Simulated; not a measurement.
# CoO: a series of runs

A sequence of runs on CoO, in the order made. Open shells can settle in several states, so each run is read by itself.

Method: DFT PBE+U, scalar-relativistic, plane waves, PAW.

5 further runs of the same task are left out: 5 that didn't finish.

### Step 1. The starting structure

It takes space group P6_3mc (No. 186, hexagonal). The conventional cell has a = 3.198 Å, b = 3.198 Å, c = 5.229 Å, α = 90.00°, β = 90.00°, γ = 120.00°. Co (site symmetry 3m) has 4 O at 1.92 to 1.97 Å as nearest neighbours. Around O (site symmetry 3m) lie 4 Co at 1.92 to 1.97 Å.

Structure file:

```xyz
4
Lattice="3.1976 0.0000 0.0000 -1.5988 2.7692 0.0000 0.0000 0.0000 5.2287" Properties=species:S:1:pos:R:3 pbc="T T T"
Co    0.0000    0.0000    0.0182
Co    0.0000    1.8462    2.6319
O     0.0000    0.0000    1.9430
O     0.0000    1.8462    4.5571
```

### Step 2. No spin polarisation

Contents of input.yaml:

```yaml
crystal:
  lattice:
    - [3.1976457435, 0.0, 0.0]
    - [-1.5988228718, 2.7692424462, 0.0]
    - [0.0, 0.0, 5.22870971]
  atoms:
    - { symbol: Co, position: [0.0, 0.0, 0.00347414] }
    - { symbol: Co, position: [0.3333333333, 0.6666666667, 0.50336241] }
    - { symbol: O, position: [0.0, 0.0, 0.37160885] }
    - { symbol: O, position: [0.3333333333, 0.6666666667, 0.8715556] }
basis:
  ecutwfc: 420
kpoints:
  mp_grid: { grid: [12, 12, 8] }
hamiltonian:
  xc: pbe
  hubbard: { sites: [{ species: Co, l: d, u_eff: 3.32 }] }
scf:
  occupations: { method: gaussian, width: 0.02 }
output:
  forces: true
  stress: true
  eigenvalues: true
  write_density: true
  write_potential: true
  elf: true
  volumetric_format: npy
```

The run is started by

```bash
> dft run input.yaml --threads 1 --pin off --max-ram 2560MiB --backend cpu --events-out ev --progress --plain --runs-dir out
```

Log, shortened:

```text
Warning: RAYON_NUM_THREADS=1 ignored (pool sized by the plan → 1); use --threads N
Co: projections on atomic orbitals take those of the free atom [Ne] 3s2 3p6 3d7 4s2, of charge +0.00 (hamiltonian.pseudopotentials.projection_atoms); the dataset's partial waves leave at most 1.4e-6 of an orbital's norm unspanned inside its sphere
O: projections on atomic orbitals take those of the free atom [He] 2s2 2p4, of charge +0.00 (hamiltonian.pseudopotentials.projection_atoms); the dataset's partial waves leave at most 1.9e-8 of an orbital's norm unspanned inside its sphere
[...]
Pseudopotentials: kind: paw
Pseudopotential: Co, paw, valence charge 17, recommended cutoff 420 eV (normal), Co.paw
Pseudopotential: O, paw, valence charge 6, recommended cutoff 420 eV (normal), O.paw
Functional definition: PBE
[...]
Crystal: 4 atoms, lattice volume = 46.301 Å³
Basis set: ecut = 420 eV, 917 PW (Γ), exchange–correlation on 48×48×72 points (8 copies of the dense FFT grid, shifted against one another)
Bands: 28, of which v1, the nominal top of the filled ones, is band 23 counted from 1 (22 counted from 0)
Symmetry: 6 space group operations
Space group: P3m1 (ITA 156), of the structure as read, at distance tolerance 3.6e-5 Å
k-points: 131 of 1152 (time reversal used)
[...]
SCF iter   1: F=—  HF=-11387.434205 eV  |F-HF|=—  |Δ(HF+E_count)|=         —  Δρ=4.81e-1  dr2=8.67e1  ethr=3.10e-3  ⟨swp⟩=5.0  Hψ=13154  notcnv=0
[...]
  point 2 (+, 1.6e-3 eV away): F - F(close) = -2.331e-4 eV
  point 3 (+, 6.4e-3 eV away): F - F(close) = -8.731e-4 eV
  point 4 (+, 2.6e-2 eV away): F - F(close) = -2.935e-3 eV
  point 5 (+, 1.0e-1 eV away): F - F(close) = -8.376e-3 eV
  point 6 (+, 4.1e-1 eV away): F - F(close) = -1.562e-2 eV
  point 7 (+, 1.6e0 eV away): F - F(close) = +3.036e-1 eV
  point 8 (-, 2.6e-2 eV away): F - F(close) = -2.885e-3 eV
  point 9 (-, 1.0e-1 eV away): F - F(close) = -8.268e-3 eV
  point 10 (-, 4.1e-1 eV away): F - F(close) = -1.486e-2 eV
  point 11 (-, 1.6e0 eV away): F - F(close) = +3.212e-1 eV
[...]
SCF iter  27: F=-11378.580530 eV  HF=-11378.580530 eV  |F-HF|=5.09e-10  |Δ(HF+E_count)|=   7.85e-9  Δρ=4.26e-6  dr2=2.73e-9  ethr=2.17e-10  ⟨swp⟩=8.4  Hψ=22147  notcnv=0
[...]
The result is that of the SCF that stage 1 started: 0.048 eV lower in free energy than the state whose close was followed first; 22 iterations were spent on what was left
SCF converged after 27 iterations
Free energy (F): -11378.580530 eV
[...]
E sigma→0 (E₀):  -11378.579801 eV
Entropy (-TS):   -0.001457 eV (-0.364 meV/atom)
Fermi energy:    10.651482 eV
[...]
--- Forces (eV/Å), atoms counted from 1 ---
  atom   1  Co     0.00000000     0.00000000     0.17688594
  atom   2  Co    -0.00000000     0.00000000    -0.17676066
  atom   3  O      0.00000000     0.00000000     1.21786282
  atom   4  O      0.00000000    -0.00000000    -1.21793166
[...]
--- Stress (GPa, compression-positive) ---
      -14.907712       0.000000       0.000000
        0.000000     -14.907712      -0.000000
        0.000000      -0.000000      -5.619055
  P = ⅓ Tr σ = -11.8115 GPa (-118.115 kbar)
--- Band table (eV; the first three rows and the last of 131) ---
[... band rows left out ...]
[...]
Occupation matrices written to <dir>
```

Caution: the run may have ended on a state that is not the lowest.

Wall time 2.1 min (1 thread of Intel Xeon at 2.70GHz, shared host); peak memory 0.56 GiB.

Density in a lattice plane of the grid's cell (edges 3.20 and 5.23 Å, at 0.667 of the third edge), which holds Co and O.

Ten even steps from ' ' (0.06 e/Å³) to '@' (42.32 e/Å³):
```
                            
        ......              
        ......              
          ..                
                            
                            
                            
        ....                
      ::++**--              
      --%%@@++..            
      ::==++::              
        ....                
                            
                            
                            
                            
                            
                            
                            
                            
```
Columns run along the first of these edges and rows up along the second, over one cell in 14 and 20 even steps from the bottom left corner. Atoms in the plane (fractional): Co at (0.33, 0.50), O at (0.33, 0.87).

ELF in the same plane.

Ten even steps from ' ' (0.02) to '@' (0.97):
```
..==##%%####%%%%++::........
::++%%##++==**%%##--........
::**%%##====**%%##==..    ..
::++##%%########**--..      
..--++##%%%%##**==::        
  ..::--------::..          
  ................          
  ..::--==++==--....        
  ..--##@@@@%%==..    ......
  ..--##@@@@%%++..  ..::::..
....--**%%@@##==....::--==--
::..::--====--::....--==++==
::......      ......--++++==
::..            ..::--====--
....              ..::::--::
..                  ........
                            
      ........              
  ..::--======::..          
..::==########**::..........
```
Columns run along the first of these edges and rows up along the second, over one cell in 14 and 20 even steps from the bottom left corner. Atoms in the plane (fractional): Co at (0.33, 0.50), O at (0.33, 0.87).

Both are smooth fields of the valence electrons: close to the nuclei they are not physical.

Outside the cores ELF peaks at 0.84 on the O–Co line, 0.6 Å from O; 0.83 in the shell around O, 0.6 Å from O.

### Step 3. Ferromagnetic

Changes to input.yaml since step 2:

```diff
@@ -6,4 +6,4 @@
   atoms:
-    - { symbol: Co, position: [0.0, 0.0, 0.00347414] }
-    - { symbol: Co, position: [0.3333333333, 0.6666666667, 0.50336241] }
+    - { symbol: Co, position: [0.0, 0.0, 0.00347414], spin: 3.0 }
+    - { symbol: Co, position: [0.3333333333, 0.6666666667, 0.50336241], spin: 3.0 }
     - { symbol: O, position: [0.0, 0.0, 0.37160885] }
@@ -23,5 +23,4 @@
   eigenvalues: true
-  write_density: true
-  write_potential: true
-  elf: true
-  volumetric_format: npy
+  populations: true
+magnetization:
+  spin_polarized: true
```

The run is started by

```bash
> dft run input.yaml --threads 1 --pin off --max-ram 2560MiB --backend cpu --events-out ev --progress --plain --runs-dir out
```

Log, shortened:

```text
Warning: RAYON_NUM_THREADS=1 ignored (pool sized by the plan → 1); use --threads N
Co: projections on atomic orbitals take those of the free atom [Ne] 3s2 3p6 3d7 4s2, of charge +0.00 (hamiltonian.pseudopotentials.projection_atoms); the dataset's partial waves leave at most 1.4e-6 of an orbital's norm unspanned inside its sphere
O: projections on atomic orbitals take those of the free atom [He] 2s2 2p4, of charge +0.00 (hamiltonian.pseudopotentials.projection_atoms); the dataset's partial waves leave at most 1.9e-8 of an orbital's norm unspanned inside its sphere
[...]
Pseudopotentials: kind: paw
Pseudopotential: Co, paw, valence charge 17, recommended cutoff 420 eV (normal), Co.paw
Pseudopotential: O, paw, valence charge 6, recommended cutoff 420 eV (normal), O.paw
Functional definition: PBE
[...]
Crystal: 4 atoms, lattice volume = 46.301 Å³
Basis set: ecut = 420 eV, 917 PW (Γ), exchange–correlation on 48×48×72 points (8 copies of the dense FFT grid, shifted against one another)
[...]
WARN: an SCF from antiferromagnetic starting moments (-3.00, 3.00, 0.00, 0.00 Bohr magnetons, atom by atom) was not made, by what the run has read of turns of its moments that order reads lower: the deck asks for what bars it, or types moments that do (magnetization.spin_polarized, in the [...]
Spin contamination: 0.0081 ħ² per cell (⟨S²⟩ above its minimum at these occupations)
Per-site moments (μB) at R_I (Å): [(2.428412273794754, 0.7940086822655766), (2.42860581897574, 0.7941348144299109), (0.208701113492998, 0.7940086822655766), (0.20879225026295695, 0.7941348144299109)]
Free energy (F): -11382.992239 eV
[...]
E sigma→0 (E₀):  -11382.992239 eV
Fermi energy:    10.815966 eV
[...]
--- Forces (eV/Å), atoms counted from 1 ---
  atom   1  Co     0.00000000    -0.00000000    -0.49493262
  atom   2  Co     0.00000000    -0.00000000    -0.48435697
  atom   3  O     -0.00000000     0.00000000     0.48860289
  atom   4  O     -0.00000000     0.00000000     0.49057658
[...]
--- Stress (GPa, compression-positive) ---
       10.492054      -0.000000      -0.000000
       -0.000000      10.492054       0.000000
       -0.000000       0.000000      13.784564
  P = ⅓ Tr σ = 11.5896 GPa (115.896 kbar)
--- Band table (eV; the first three rows and the last of 262) ---
[...]
Occupation matrices written to <dir>
--- Löwdin populations: 4 sites ---
  site symbol       q [e]    m [muB]
     0     Co     15.8225     2.6360
     1     Co     15.8224     2.6360
     2      O      7.0395     0.3270
     3      O      7.0396     0.3270
  spilling = 0.006001 (of n_electrons = 46.000000)
```

Caution: the run may have ended on a state that is not the lowest.

It took 2.1 min on 1 thread of Intel Xeon at 2.70GHz, shared host; peak memory 1.8 GiB.

### Step 4. Large parallel starting moments

Changes to input.yaml since step 3:

```diff
@@ -6,4 +6,4 @@
   atoms:
-    - { symbol: Co, position: [0.0, 0.0, 0.00347414], spin: 3.0 }
-    - { symbol: Co, position: [0.3333333333, 0.6666666667, 0.50336241], spin: 3.0 }
+    - { symbol: Co, position: [0.0, 0.0, 0.00347414], spin: 4.5 }
+    - { symbol: Co, position: [0.3333333333, 0.6666666667, 0.50336241], spin: 4.5 }
     - { symbol: O, position: [0.0, 0.0, 0.37160885] }
```

The run is started by

```bash
> dft run input.yaml --threads 1 --pin off --max-ram 2560MiB --backend cpu --events-out ev --progress --plain --runs-dir out
```

Log, shortened:

```text
Warning: where an SCF of this run starts from atoms to list the orders of its open shells, Co (sites 0, 1, from 0) starts with 3.00 μB on its 3d shell, in the place of the 4.50 μB that the deck gives it: its open shells can hold no more by Hund's first rule. To start from spheres of the [...]
Warning: RAYON_NUM_THREADS=1 ignored (pool sized by the plan → 1); use --threads N
Co: projections on atomic orbitals take those of the free atom [Ne] 3s2 3p6 3d7 4s2, of charge +0.00 (hamiltonian.pseudopotentials.projection_atoms); the dataset's partial waves leave at most 1.4e-6 of an orbital's norm unspanned inside its sphere
O: projections on atomic orbitals take those of the free atom [He] 2s2 2p4, of charge +0.00 (hamiltonian.pseudopotentials.projection_atoms); the dataset's partial waves leave at most 1.9e-8 of an orbital's norm unspanned inside its sphere
[...]
Pseudopotentials: kind: paw
Pseudopotential: Co, paw, valence charge 17, recommended cutoff 420 eV (normal), Co.paw
Pseudopotential: O, paw, valence charge 6, recommended cutoff 420 eV (normal), O.paw
Functional definition: PBE
[...]
Crystal: 4 atoms, lattice volume = 46.301 Å³
[...]
WARN: an SCF from antiferromagnetic starting moments (-4.50, 4.50, 0.00, 0.00 Bohr magnetons, atom by atom) was not made, by what the run has read of turns of its moments that order reads lower: the deck asks for what bars it, or types moments that do (magnetization.spin_polarized, in the [...]
SCF converged after 15 iterations
Magnetization: 6.0000 μB (26.0000 up, 20.0000 down)
Absolute magnetization: 6.0048 μB (∫|ρ↑−ρ↓|, with the PAW one-centre terms)
Spin contamination: 0.0081 ħ² per cell (⟨S²⟩ above its minimum at these occupations)
Per-site moments (μB) at R_I (Å): [(2.428415521488883, 0.7940086822655766), (2.4286079078144915, 0.7941348144299109), (0.20869415417230597, 0.7940086822655766), (0.208784929410592, 0.7941348144299109)]
Free energy (F): -11382.992239 eV
[...]
E sigma→0 (E₀):  -11382.992239 eV
Fermi energy:    10.816034 eV
[...]
--- Forces (eV/Å), atoms counted from 1 ---
  atom   1  Co     0.00000000    -0.00000000    -0.49460467
  atom   2  Co     0.00000000    -0.00000000    -0.48404203
  atom   3  O     -0.00000000     0.00000000     0.48831352
  atom   4  O     -0.00000000     0.00000000     0.49027773
[...]
--- Stress (GPa, compression-positive) ---
       10.493061      -0.000000      -0.000000
       -0.000000      10.493061       0.000000
       -0.000000       0.000000      13.782541
  P = ⅓ Tr σ = 11.5896 GPa (115.896 kbar)
--- Band table (eV; the first three rows and the last of 262) ---
[...]
Occupation matrices written to <dir>
--- Löwdin populations: 4 sites ---
  site symbol       q [e]    m [muB]
     0     Co     15.8225     2.6360
     1     Co     15.8224     2.6360
     2      O      7.0395     0.3270
     3      O      7.0396     0.3270
  spilling = 0.006001 (of n_electrons = 46.000000)
```

Caution: the run may have ended on a state that is not the lowest.

Wall time 2.2 min (1 thread of Intel Xeon at 2.70GHz, shared host); peak memory 1.8 GiB.

### Step 5. Antiferromagnetic, doubled cell, propagation vector (0, 0, 1/2)

Contents of input.yaml:

```yaml
crystal:
  lattice:
    - [3.1976457435, 0.0, 0.0]
    - [-1.5988228718, 2.7692424462, 0.0]
    - [0.0, 0.0, 10.45741942]
  atoms:
    - { symbol: Co, position: [1.0, 0.0, 0.00173707], spin: 3.0 }
    - { symbol: Co, position: [0.3333333333, 0.6666666667, 0.251681205], spin: 3.0 }
    - { symbol: O, position: [1.0, 0.0, 0.185804425] }
    - { symbol: O, position: [0.3333333333, 0.6666666667, 0.4357778] }
    - { symbol: Co, position: [1.0, 0.0, 0.50173707], spin: -3.0 }
    - { symbol: Co, position: [0.3333333333, 0.6666666667, 0.751681205], spin: -3.0 }
    - { symbol: O, position: [1.0, 0.0, 0.685804425] }
    - { symbol: O, position: [0.3333333333, 0.6666666667, 0.9357778] }
basis:
  ecutwfc: 420
kpoints:
  mp_grid: { grid: [12, 12, 4] }
hamiltonian:
  xc: pbe
  hubbard: { sites: [{ species: Co, l: d, u_eff: 3.32 }] }
scf:
  occupations: { method: gaussian, width: 0.02 }
output:
  forces: true
  stress: true
  eigenvalues: true
  populations: true
magnetization:
  spin_polarized: true
```

The run is started by

```bash
> dft run input.yaml --threads 1 --pin off --max-ram 2560MiB --backend cpu --events-out ev --progress --plain --runs-dir out
```

Log, shortened:

```text
Warning: RAYON_NUM_THREADS=1 ignored (pool sized by the plan → 1); use --threads N
Co: projections on atomic orbitals take those of the free atom [Ne] 3s2 3p6 3d7 4s2, of charge +0.00 (hamiltonian.pseudopotentials.projection_atoms); the dataset's partial waves leave at most 1.4e-6 of an orbital's norm unspanned inside its sphere
O: projections on atomic orbitals take those of the free atom [He] 2s2 2p4, of charge +0.00 (hamiltonian.pseudopotentials.projection_atoms); the dataset's partial waves leave at most 1.9e-8 of an orbital's norm unspanned inside its sphere
[...]
Pseudopotentials: kind: paw
Pseudopotential: Co, paw, valence charge 17, recommended cutoff 420 eV (normal), Co.paw
Pseudopotential: O, paw, valence charge 6, recommended cutoff 420 eV (normal), O.paw
Functional definition: PBE
[...]
Crystal: 8 atoms, lattice volume = 92.601 Å³
Basis set: ecut = 420 eV, 1823 PW (Γ), exchange–correlation on 48×48×144 points (8 copies of the dense FFT grid, shifted against one another)
[...]
WARN: an SCF from antiferromagnetic starting moments (3.00, -3.00, 0.00, 0.00, 3.00, -3.00, 0.00, 0.00 Bohr magnetons, atom by atom) was not made, by what the run has read of turns of its moments that order reads lower: the deck asks for what bars it, or types moments that do [...]
--- Forces (eV/Å), atoms counted from 1 ---
  atom   1  Co     0.00000000     0.00000000    -0.34931897
  atom   2  Co     0.00000000    -0.00000000    -0.24804469
  atom   3  O      0.00000000     0.00000000     0.35550086
  atom   4  O     -0.00000000     0.00000000     0.24189344
  atom   5  Co     0.00000000     0.00000000    -0.34931897
  atom   6  Co     0.00000000    -0.00000000    -0.24804469
  atom   7  O      0.00000000     0.00000000     0.35550086
  atom   8  O     -0.00000000     0.00000000     0.24189344
[...]
--- Stress (GPa, compression-positive) ---
       10.033845      -0.000000      -0.000000
       -0.000000      10.033845       0.000000
       -0.000000       0.000000      11.878462
  P = ⅓ Tr σ = 10.6487 GPa (106.487 kbar)
--- Band table (eV; the first three rows and the last of 138) ---
[...]
Occupation matrices written to <dir>
--- Löwdin populations: 8 sites ---
  site symbol       q [e]    m [muB]
     0     Co     15.8292     2.6110
     1     Co     15.8298     2.6034
     2      O      7.0377     0.3149
     3      O      7.0271    -0.1622
     4     Co     15.8292    -2.6110
     5     Co     15.8298    -2.6034
     6      O      7.0377    -0.3149
     7      O      7.0271     0.1622
  spilling = 0.006004 (of n_electrons = 92.000000)
```

Caution: the run may have ended on a state that is not the lowest.

It took 2.6 min on 1 thread of Intel Xeon at 2.70GHz, shared host; peak memory 1.2 GiB.

[end of part 1 of 2]
